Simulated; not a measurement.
# YCl: response to strain, part 2 of 2

Aim: deform YCl (equal xx and yy strain of +2 %) and compute stress, forces and field gradients with LAPW, PAW and all-electron datasets made for the crystal.

DFT PBEsol; a database cell (COD). «Crystal datasets» are all-electron PAW datasets made for this crystal. The steps go on from the part before.

## Step 5: All-electron PAW on datasets made for the crystal

input.yaml reads:

```yaml
crystal:
  lattice:
    - [1.9136736355, 1.1048599885, 9.175]
    - [-1.9136736355, 1.1048599885, 9.175]
    - [0.0, -2.2097199771, 9.175]
  atoms:
    - { symbol: "Y", position: [0.21683, 0.21683, 0.21683] }
    - { symbol: "Y", position: [0.78317, 0.78317, 0.78317] }
    - { symbol: Cl, position: [0.3883, 0.3883, 0.3883] }
    - { symbol: Cl, position: [0.6117, 0.6117, 0.6117] }
kpoints:
  mp_grid: { grid: [8, 8, 8] }
scf:
  occupations: { method: fermi_dirac, width: 0.02 }
hamiltonian:
  xc: pbesol
  pseudopotentials: { kind: all_electron, datasets: crystal }
output:
  forces: true
  stress: true
  eigenvalues: true
  efg: { contact_densities: true }
```

On the command line:

```sh
dft run input.yaml --threads 1 --pin off --max-ram 4096MiB --backend cpu --events-out ev --progress --plain --runs-dir out
```

Standard output:

```text
basis.fft_grid_basis auto: the FFT boxes are laid along the combinations [[1, 0, -1], [0, 1, -1], [0, 0, 1]] of the cell's own vectors, 3.827, 3.827 and 9.437 Å long. The dense box has 20×20×48 points. Along the cell's own vectors, as sized, it would have 48×48×48, 5.76 times as many. Of the 12 symmetry operations that the crystal satisfies within crystal.symmetry.tolerance (time reversal apart; of a slab, those that keep its plane) the dense box along the cell's own vectors carries 12, and the one as laid loses 8 of those. basis.fft_grid_basis: typed keeps the cell's own vectors: state it where this run's energies or levels are differenced outside the engine with another run's, or held beside a run that keeps those vectors.
hamiltonian.pseudopotentials.datasets: crystal makes datasets for this crystal and solves the spheres of its atoms anew in each pass: cutoff 220.0 eV, the density's 880.0 eV; for an error of 0.50 meV an atom under PBE, 2.0 meV for the cell; an energy difference from a run of another recipe may be off by several times the error for the cell, under r2SCAN by more, where some 0.1 meV an atom stays at smaller errors; Cl in spheres of 1.376 Å, 7 of its electrons in bands; Y in spheres of 1.376 Å, 11 of its electrons in bands
band count auto-derived: 29 (N_el = 36.0; filled up to band 18; 22 by the electrons, moments and atoms)
Y: output.efg is read without spin–orbit coupling, which moves field gradients at and beside such atoms by some per cent and up to a factor of two; PAW files take it under magnetization.noncollinear and magnetization.spin_orbit
Engine: dft
Pseudopotentials: kind: all_electron
Pseudopotential: Y, paw, valence charge 11, recommended cutoff 220 eV (normal), Koelling and Harmon's equation, gaussian nucleus
Pseudopotential: Cl, paw, valence charge 7, recommended cutoff 220 eV (normal), Koelling and Harmon's equation, gaussian nucleus
Functional definition: PBEsol
  exchange = pbesol_x
  correlation = pbesol_c
Crystal: 4 atoms, lattice volume = 116.394 Å³
Basis set: ecut = 220 eV, 887 PW (Γ), FFT grids on a1−a3, a2−a3, a3, exchange–correlation on 40×40×96 points (8 copies of the dense FFT grid, shifted against one another)
Bands: 29, of which v1, the nominal top of the filled ones, is band 18 counted from 1 (17 counted from 0)
Symmetry: 12 space group operations
Space group: R-3m (ITA 166), of the structure as read, at distance tolerance 4.9e-5 Å
k-points: 65 of 512
Non-local potential: Y, projectors of the file, l = 0: 2, l = 1: 2, l = 2: 2
Non-local potential: Cl, projectors of the file, l = 0: 1, l = 1: 1
PAW form: soft (Blöchl's): semilocal exchange-correlation on the pseudo side does not see the compensation charge
PAW one-centre angular grid: Y, 590 points (default); XC on its mesh's 1893 points in the sphere
PAW one-centre angular grid: Cl, 110 points (default); XC on its mesh's 1981 points in the sphere
Initial density: superposition of atomic densities (neutral atoms: chi_scale 0, normalization atom)
Initial wavefunctions: pseudopotential atomic-orbital guess
Functional: x = pbesol(κ = 0.804, μ = 0.12345679012345678), c = pbesol(β = 0.046)
iter 1 solved again at ethr=4.73e-3 eV; its pass at ethr=1.00e-1 eV (dr2=1.70e0 eV) is discarded
SCF iter   1: F=—  HF=-209216.430918 eV  |F-HF|=—  |Δ(HF+E_count)|=         —  Δρ=2.29e-2  dr2=1.90e0  ethr=4.73e-3  ⟨swp⟩=3.8  Hψ=9809  notcnv=0
preconditioner: auto → LDOS  [metal: Δε(μ)=0.002 eV  Ē_g=7.279 eV  σ=0.020 eV  W_gap=0.02  n_scr=30 (ndim 8)  ℏωp=13.8 eV  f_vac=0.020  D(μ)=16.66/eV (n_scr^D=248)  β→1.0]
SCF iter   2: F=—  HF=-209216.069345 eV  |F-HF|=—  |Δ(HF+E_count)|=   3.62e-1  Δρ=1.66e-2  dr2=4.36e-1  ethr=4.73e-3  ⟨swp⟩=3.3  Hψ=5024  notcnv=0
SCF iter   3: F=—  HF=-209216.050613 eV  |F-HF|=—  |Δ(HF+E_count)|=   1.87e-2  Δρ=6.83e-3  dr2=2.60e-1  ethr=1.21e-3  ⟨swp⟩=3.0  Hψ=4902  notcnv=0  defer=3
SCF iter   4: F=—  HF=-209216.032118 eV  |F-HF|=—  |Δ(HF+E_count)|=   1.85e-2  Δρ=4.06e-3  dr2=1.22e-1  ethr=7.21e-4  ⟨swp⟩=2.2  Hψ=3783  notcnv=0  defer=8
SCF iter   5: F=—  HF=-209216.022238 eV  |F-HF|=—  |Δ(HF+E_count)|=   9.88e-3  Δρ=2.88e-3  dr2=3.75e-2  ethr=3.38e-4  ⟨swp⟩=3.6  Hψ=4487  notcnv=0  defer=6
SCF iter   6: F=—  HF=-209216.017594 eV  |F-HF|=—  |Δ(HF+E_count)|=   4.64e-3  Δρ=1.53e-3  dr2=8.00e-3  ethr=1.04e-4  ⟨swp⟩=3.7  Hψ=4340  notcnv=0  defer=6
SCF iter   7: F=—  HF=-209216.017049 eV  |F-HF|=—  |Δ(HF+E_count)|=   5.45e-4  Δρ=8.81e-4  dr2=2.05e-3  ethr=2.22e-5  ⟨swp⟩=3.4  Hψ=4877  notcnv=0  defer=11
iter 8 solved again at ethr=3.53e-7 eV; its pass at ethr=5.68e-6 eV (dr2=1.27e-4 eV) is discarded
SCF iter   8: F=—  HF=-209216.016791 eV  |F-HF|=—  |Δ(HF+E_count)|=   2.59e-4  Δρ=4.00e-4  dr2=1.22e-4  ethr=3.53e-7  ⟨swp⟩=2.3  Hψ=6601  notcnv=0  defer=3
SCF iter   9: F=—  HF=-209216.016835 eV  |F-HF|=—  |Δ(HF+E_count)|=   4.41e-5  Δρ=2.23e-4  dr2=2.89e-5  ethr=3.39e-7  ⟨swp⟩=2.1  Hψ=3117  notcnv=0  defer=6
SCF iter  10: F=—  HF=-209216.016873 eV  |F-HF|=—  |Δ(HF+E_count)|=   3.83e-5  Δρ=1.09e-4  dr2=1.13e-5  ethr=8.04e-8  ⟨swp⟩=3.1  Hψ=3271  notcnv=0  defer=3
SCF iter  11: F=—  HF=-209216.016873 eV  |F-HF|=—  |Δ(HF+E_count)|=   3.84e-7  Δρ=2.51e-5  dr2=5.03e-7  ethr=3.13e-8  ⟨swp⟩=3.1  Hψ=3460  notcnv=0  defer=2
SCF iter  12: F=-209216.016874 eV  HF=-209216.016874 eV  |F-HF|=1.43e-8  |Δ(HF+E_count)|=   2.54e-7  Δρ=6.61e-6  dr2=3.43e-8  ethr=1.40e-9  ⟨swp⟩=3.0  Hψ=3338  notcnv=0  defer=1
SCF 1 converged in 12 iterations: F = -209216.016874 eV  dr2 = 3.43e-8
  Residual-converged pass: ⟨swp⟩=3.2  Hψ=4128  notcnv=0  max |occ|·‖R‖ = 6.6e-6 eV (tolerance 6.7e-6 eV)  dr2=3.50e-8  dr2_onsite=2.18e-9  max |Δocc| = 4.0e-10
SCF converged after 12 iterations
Free energy (F): -209216.016874 eV
Harris-Foulkes:  -209216.016874 eV  (|F-HF|=1.43e-8)
Internal energy: -209215.993815 eV  (E = F + TS)
E sigma→0 (E₀):  -209216.005345 eV
Entropy (-TS):   -0.023060 eV (-5.765 meV/atom)
Past the cutoff: the bands carry plane waves up to 1.75 times it, of which those up to 1.5 times it add -0.000180 eV an atom, each by itself; the spheres take 0.000146 eV an atom off the energy for waves past 1.75 times it
By the cutoff:   a pressure is off by up to 0.005 GPa (1.2 times the spheres' own share and the shells' term, over an atom's volume, and 0.004 GPa: a bound that held against runs at twice the plane waves)
Past the cutoffs: a stress includes 0.0014 GPa for waves and charges beyond them, in addition to the slope of what the spheres take
In the spheres:  the bands' charges fall short by 2.2e-7 e at most (sound up to 1e-3)
Fermi energy:    8.111431 eV
--- Per-component energies (eV) ---
  The terms above E_closure are by the made datasets' own strengths, without shells solved beside the bands.
--- Forces (eV/Å), atoms counted from 1 ---
  atom   1  Y      0.00000000    -0.00000000     0.32788922
  atom   2  Y     -0.00000000     0.00000000    -0.32788922
  atom   3  Cl     0.00000000    -0.00000000     0.24971656
  atom   4  Cl    -0.00000000     0.00000000    -0.24971656
  max |Σ_I F_I| component: 2.78e-17 eV/Å
--- Stress (GPa, compression-positive) ---
       -3.084587       0.000000       0.000000
        0.000000      -3.084587      -0.000000
        0.000000      -0.000000      -0.535787
  P = ⅓ Tr σ = -2.2350 GPa (-22.350 kbar)
--- PAW observables at the nuclei: V_zz in 10²¹ V/m², potentials from the cell's mean, atoms counted from 1 ---
  atom   1  Y  V_zz =    -2.969217   η = 0.0000   by run symmetry: allowed
            electrostatic potential = -5709.570260 V   contact ρ = 443218.561327 e/Å³
  atom   2  Y  V_zz =    -2.969217   η = 0.0000   by run symmetry: allowed
            electrostatic potential = -5709.570260 V   contact ρ = 443218.561327 e/Å³
  atom   3  Cl V_zz =    -0.556461   η = 0.0000   by run symmetry: allowed
            electrostatic potential = -1773.773624 V   contact ρ = 24042.526231 e/Å³
  atom   4  Cl V_zz =    -0.556461   η = 0.0000   by run symmetry: allowed
            electrostatic potential = -1773.773624 V   contact ρ = 24042.526231 e/Å³
--- Band table (eV; the first three rows and the last of 65) ---
  k-point 0: bands = ["-34.7382", "-34.7018", "-14.9192", "-14.6520", "-14.6466", "-14.6466", "-14.5939", "-14.5939", "-8.4209", "-8.2314", "2.2926", "3.2677", "3.8023", "3.8023", "3.9204", "3.9204", "6.0796", "8.2117", "9.7734", "9.7734", "10.1721", "10.3147", "10.3147", "10.8947", "10.8947", "11.1884"]
  k-point 1: bands = ["-34.7340", "-34.7001", "-14.9007", "-14.7240", "-14.6581", "-14.6395", "-14.6105", "-14.5999", "-8.3814", "-8.2092", "2.4223", "3.3056", "3.5717", "3.6146", "3.7563", "3.8926", "6.3332", "8.1393", "9.3395", "9.8425", "10.1981", "10.4561", "10.4979", "10.7324", "11.0839", "11.3815"]
  k-point 2: bands = ["-34.7236", "-34.6965", "-14.8641", "-14.8222", "-14.7321", "-14.6849", "-14.6152", "-14.6040", "-8.2865", "-8.1576", "2.6670", "2.9836", "3.1244", "3.4854", "3.6542", "3.8122", "6.7622", "8.0572", "8.6617", "9.8519", "10.0778", "10.8757", "11.0379", "11.1059", "11.5494", "11.6892"]
  k-point 64: bands = ["-34.7382", "-34.7018", "-14.9182", "-14.6532", "-14.6466", "-14.6466", "-14.5939", "-14.5939", "-8.4024", "-8.2504", "2.4686", "2.9775", "3.8287", "3.8287", "3.8930", "3.8930", "6.4598", "7.9282", "9.7362", "9.7362", "10.0229", "10.3630", "10.3630", "10.8762", "10.8762", "10.8909"]
```

It took 24 s on 1 thread of Arm Neoverse V2, shared host; peak memory 0.68 GiB.

Read from it: pressure -2.23 GPa; no gap; largest force 0.328 eV/Å; Vzz Y1 -2.97 (η = 0.00), Cl3 -0.56 (η = 0.00) (10²¹ V/m²).

## Step 6: Side by side

Stress (GPa, compression positive):

```csv
method,xx,yy,zz,yz,xz,xy
LAPW,-3.09,-3.09,-0.54,0.00,0.00,0.00
PAW,-3.09,-3.09,-0.54,0.00,0.00,0.00
crystal datasets,-3.08,-3.08,-0.54,0.00,0.00,0.00
```

Forces (eV/Å):

```csv
atom,LAPW x,LAPW y,LAPW z,PAW x,PAW y,PAW z,crystal datasets x,crystal datasets y,crystal datasets z
Y1,0.000,0.000,0.328,0.000,0.000,0.329,0.000,0.000,0.328
Y2,0.000,0.000,-0.328,0.000,0.000,-0.329,0.000,0.000,-0.328
Cl3,0.000,0.000,0.250,0.000,0.000,0.252,0.000,0.000,0.250
Cl4,0.000,0.000,-0.250,0.000,0.000,-0.252,0.000,0.000,-0.250
```

```
          method  pressure (GPa)  largest force (eV/Å)  Vzz Y1 (10²¹ V/m²)  Vzz Cl3 (10²¹ V/m²)  SCF cycles, by the record's count
            LAPW           -2.24                 0.328                   –                    –                                 11
             PAW           -2.24                 0.329               -3.01                -0.56                                  8
crystal datasets           -2.23                 0.328               -2.97                -0.56                                 12
```

## Step 7: Summary of results

This closing draws on all 2 parts.

| quantity | value |
| --- | --- |
| pressure | LAPW -2.24, PAW -2.24, crystal datasets -2.23 GPa |
| largest shear or deviatoric stress (LAPW) | 1.70 GPa |

The largest part of the stress beyond the pressure is 1.70 GPa in size, in the zz component; the atoms are carried along and not relaxed. No run of the undeformed cell stands beside it, so pressure and stress hold what the given cell had before the change, as far as its symmetry allows. PAW: stress within 0.01 GPa of LAPW, forces within 2 meV/Å. Crystal datasets: stress within 0.01 GPa of LAPW, forces within 1 meV/Å.
